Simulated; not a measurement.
# Rb: energies, forces and stress near the listed structure

How do energy, forces, pressure and gap of Rb change under random distortions, distortions that keep the symmetry, other functionals? Each case is one self-consistent run.

Computed with an electronic-structure code (DFT PBEsol, scalar-relativistic, plane waves, PAW, unless a step's input says otherwise).

### Step 1. The starting structure

It takes space group I4/mmm (No. 139, tetragonal). The conventional cell has a = 5.909 Å, b = 5.909 Å, c = 5.462 Å, α = 90.00°, β = 90.00°, γ = 90.00°.

Structure file:

```
CELL_PARAMETERS angstrom
-2.95451 2.95451 2.73085
2.95451 -2.95451 2.73085
2.95451 2.95451 -2.73085
ATOMIC_POSITIONS crystal
Rb 0.00000 0.00000 0.00000
```

The structure comes from the Materials Project (structure only).

### Step 2. Another functional, on a distorted cell: PBE

What differs from the listed cell: strain xx, yy, zz, yz, xz, xy = +5.4, +5.4, +2.4, +0.0, +0.0, +0.0 %.

input.yaml reads:

```yaml
crystal:
  lattice:
    - [-3.1154441226, 3.1154441226, 2.7976689774]
    - [3.1154441226, -3.1154441226, 2.7976689774]
    - [3.1154441226, 3.1154441226, -2.7976689774]
  atoms:
    - { symbol: Rb, position: [0.0, 0.0, 0.0] }
basis:
  ecutwfc: 420
kpoints:
  mp_grid: { grid: [10, 10, 10] }
hamiltonian:
  xc: pbe
scf:
  occupations: { method: gaussian, width: 0.1 }
output:
  forces: true
  stress: true
  eigenvalues: true
  populations: true
```

What it wrote, shortened:

```text
Warning: RAYON_NUM_THREADS=1 ignored (pool sized by the plan → 1); use --threads N
[...]
Pseudopotentials: kind: paw
Pseudopotential: Rb, paw, valence charge 9, recommended cutoff 420 eV (normal), Rb.paw
Functional definition: PBE
[...]
Crystal: 1 atoms, lattice volume = 108.617 Å³
Basis set: ecut = 420 eV, 2113 PW (Γ), exchange–correlation on 72×72×72 points (8 copies of the dense FFT grid, shifted against one another)
Bands: 9, of which v1, the nominal top of the filled ones, is band 5 counted from 1 (4 counted from 0)
Symmetry: 16 space group operations
Space group: I4/mmm (ITA 139), of the structure as read, at distance tolerance 4.8e-5 Å
k-points: 102 of 1000
[...]
SCF iter   1: F=—  HF=-3267.326761 eV  |F-HF|=—  |Δ(HF+E_count)|=         —  Δρ=1.94e-4  dr2=4.32e-5  ethr=1.77e-3  ⟨swp⟩=8.2  Hψ=7824  notcnv=0
[...]
SCF iter   6: F=-3267.327640 eV  HF=-3267.327640 eV  |F-HF|=1.18e-8  |Δ(HF+E_count)|=   9.97e-8  Δρ=5.37e-6  dr2=5.23e-8  ethr=1.11e-9  ⟨swp⟩=7.3  Hψ=5172  notcnv=0
[...]
SCF converged after 6 iterations
Free energy (F): -3267.327640 eV
[...]
E sigma→0 (E₀):  -3267.324866 eV
Entropy (-TS):   -0.005547 eV (-5.547 meV/atom)
Fermi energy:    1.253659 eV
[...]
--- Forces (eV/Å), atoms counted from 1 ---
  atom   1  Rb     0.00000000    -0.00000000    -0.00000000
[...]
--- Stress (GPa, compression-positive) ---
       -0.357892       0.000000      -0.000000
        0.000000      -0.357892      -0.000000
       -0.000000       0.000000      -0.317736
  P = ⅓ Tr σ = -0.3445 GPa (-3.445 kbar)
--- Band table (eV; the first three rows and the last of 102) ---
  k-point 0: bands = ["-27.7421", "-11.7961", "-11.7961", "-11.7950", "-0.4766", "4.4652", "4.9768", "4.9768", "5.2499"]
[...]
--- Löwdin populations: 1 site ---
  site symbol       q [e]
     0     Rb      8.9657
  spilling = 0.003807 (of n_electrons = 9.000000)
```

Wall time 3.9 s (1 thread of an x86-64 CPU, shared host); peak memory 0.43 GiB.

By site:

```
atom  Löwdin electrons
 Rb1              8.97
```

### Step 3. A random distortion, cell strained

The change: strain xx, yy, zz, yz, xz, xy = -4.5, -1.9, +1.3, -2.3, -0.7, -0.1 %.

input.yaml reads:

```yaml
crystal:
  lattice:
    - [-2.8438956305, 2.8378864041, 2.7176382971]
    - [2.804953778, -2.9645976212, 2.8125963083]
    - [2.8355048168, 2.9562068075, -2.8547276475]
  atoms:
    - { symbol: Rb, position: [0.0, 0.0, 0.0] }
basis:
  ecutwfc: 420
kpoints:
  mp_grid: { grid: [10, 10, 10] }
hamiltonian:
  xc: pbesol
scf:
  occupations: { method: gaussian, width: 0.1 }
output:
  forces: true
  stress: true
  eigenvalues: true
  populations: true
```

What it wrote, shortened:

```text
Warning: RAYON_NUM_THREADS=1 ignored (pool sized by the plan → 1); use --threads N
[...]
Pseudopotentials: kind: paw
Pseudopotential: Rb, paw, valence charge 9, recommended cutoff 420 eV (normal), Rb.paw
Functional definition: PBEsol
[...]
Crystal: 1 atoms, lattice volume = 90.314 Å³
Basis set: ecut = 420 eV, 1765 PW (Γ), exchange–correlation on 72×72×72 points (8 copies of the dense FFT grid, shifted against one another)
Bands: 9, of which v1, the nominal top of the filled ones, is band 5 counted from 1 (4 counted from 0)
Symmetry: 2 space group operations
Space group: P-1 (ITA 2), of the structure as read, at distance tolerance 4.5e-5 Å
k-points: 504 of 1000
[...]
SCF iter   1: F=—  HF=-3216.988946 eV  |F-HF|=—  |Δ(HF+E_count)|=         —  Δρ=6.15e-4  dr2=1.26e-4  ethr=1.77e-3  ⟨swp⟩=7.5  Hψ=38557  notcnv=0
[...]
SCF iter   6: F=-3216.989684 eV  HF=-3216.989684 eV  |F-HF|=1.29e-9  |Δ(HF+E_count)|=   2.01e-8  Δρ=1.16e-6  dr2=2.78e-9  ethr=4.79e-10  ⟨swp⟩=4.3  Hψ=20621  notcnv=0
[...]
SCF converged after 6 iterations
Free energy (F): -3216.989684 eV
[...]
E sigma→0 (E₀):  -3216.986809 eV
Entropy (-TS):   -0.005751 eV (-5.751 meV/atom)
Fermi energy:    1.907649 eV
[...]
--- Forces (eV/Å), atoms counted from 1 ---
  atom   1  Rb     0.00000000     0.00000000     0.00000000
[...]
--- Stress (GPa, compression-positive) ---
       -0.119975       0.005573       0.023489
        0.005573      -0.100808       0.077675
        0.023489       0.077675      -0.124582
  P = ⅓ Tr σ = -0.1151 GPa (-1.151 kbar)
--- Band table (eV; the first three rows and the last of 504) ---
  k-point 0: bands = ["-26.9464", "-10.9925", "-10.9899", "-10.9870", "-0.0779", "5.4390", "5.5553", "5.7606", "6.4346"]
[...]
--- Löwdin populations: 1 site ---
  site symbol       q [e]
     0     Rb      8.9740
  spilling = 0.002890 (of n_electrons = 9.000000)
```

Wall time 16 s (1 thread of an x86-64 CPU, shared host); peak memory 0.69 GiB.

By site:

```
atom  Löwdin electrons
 Rb1              8.97
```

### Step 4. A distortion that keeps the symmetry

What differs from the listed cell: strain xx, yy, zz, yz, xz, xy = +4.8, +4.8, -1.2, +0.0, +0.0, +0.0 %.

input.yaml reads:

```yaml
crystal:
  lattice:
    - [-3.0961511601, 3.0961511601, 2.6979112024]
    - [3.0961511601, -3.0961511601, 2.6979112024]
    - [3.0961511601, 3.0961511601, -2.6979112024]
  atoms:
    - { symbol: Rb, position: [0.0, 0.0, 0.0] }
basis:
  ecutwfc: 420
kpoints:
  mp_grid: { grid: [10, 10, 10] }
hamiltonian:
  xc: pbesol
scf:
  occupations: { method: gaussian, width: 0.1 }
output:
  forces: true
  stress: true
  eigenvalues: true
```

What it wrote, shortened:

```text
Warning: RAYON_NUM_THREADS=1 ignored (pool sized by the plan → 1); use --threads N
[...]
Pseudopotentials: kind: paw
Pseudopotential: Rb, paw, valence charge 9, recommended cutoff 420 eV (normal), Rb.paw
Functional definition: PBEsol
[...]
Crystal: 1 atoms, lattice volume = 103.450 Å³
Basis set: ecut = 420 eV, 2041 PW (Γ), exchange–correlation on 72×72×72 points (8 copies of the dense FFT grid, shifted against one another)
Bands: 9, of which v1, the nominal top of the filled ones, is band 5 counted from 1 (4 counted from 0)
Symmetry: 16 space group operations
Space group: I4/mmm (ITA 139), of the structure as read, at distance tolerance 4.7e-5 Å
k-points: 102 of 1000
[...]
SCF iter   1: F=—  HF=-3216.967328 eV  |F-HF|=—  |Δ(HF+E_count)|=         —  Δρ=6.14e-4  dr2=2.00e-4  ethr=1.77e-3  ⟨swp⟩=7.9  Hψ=7760  notcnv=0
[...]
SCF iter   6: F=-3216.968221 eV  HF=-3216.968221 eV  |F-HF|=2.05e-9  |Δ(HF+E_count)|=   5.32e-8  Δρ=2.34e-6  dr2=1.26e-8  ethr=1.11e-9  ⟨swp⟩=6.5  Hψ=4800  notcnv=0
[...]
SCF converged after 6 iterations
Free energy (F): -3216.968221 eV
[...]
E sigma→0 (E₀):  -3216.965472 eV
Entropy (-TS):   -0.005497 eV (-5.497 meV/atom)
Fermi energy:    1.362066 eV
[...]
--- Forces (eV/Å), atoms counted from 1 ---
  atom   1  Rb     0.00000000     0.00000000     0.00000000
[...]
--- Stress (GPa, compression-positive) ---
       -0.399870       0.000000       0.000000
        0.000000      -0.399870       0.000000
        0.000000       0.000000      -0.307878
  P = ⅓ Tr σ = -0.3692 GPa (-3.692 kbar)
--- Band table (eV; the first three rows and the last of 102) ---
  k-point 0: bands = ["-27.5548", "-11.6086", "-11.6086", "-11.6069", "-0.4222", "4.5382", "5.2304", "5.2304", "5.3413"]
[...]
```

Wall time 2.8 s (1 thread of an x86-64 CPU, shared host); peak memory 0.43 GiB.

### Step 5. Summary of results

| step | case | energy (meV/atom) | pressure (GPa) | largest force (eV/Å) | gap on the mesh (eV) |
| --- | --- | --- | --- | --- | --- |
| 2 | another functional, on a distorted cell: PBE | n/a | -0.3 | 0.00 | 0.00 |
| 3 | a random distortion, cell strained | +0.0 | -0.1 | 0.00 | 0.00 |
| 4 | a distortion that keeps the symmetry | +21.3 | -0.4 | 0.00 | 0.00 |

Energies are counted from step 3, with the smearing taken to zero. Other atoms or functionals have another zero of energy (n/a). A gap of 0.00 means none on the mesh at this level.

What this shows: With one atom in the cell, moving it shifts the whole crystal, so no force arises from that. The distorted cells of the listed formula and level show no gap on the mesh.
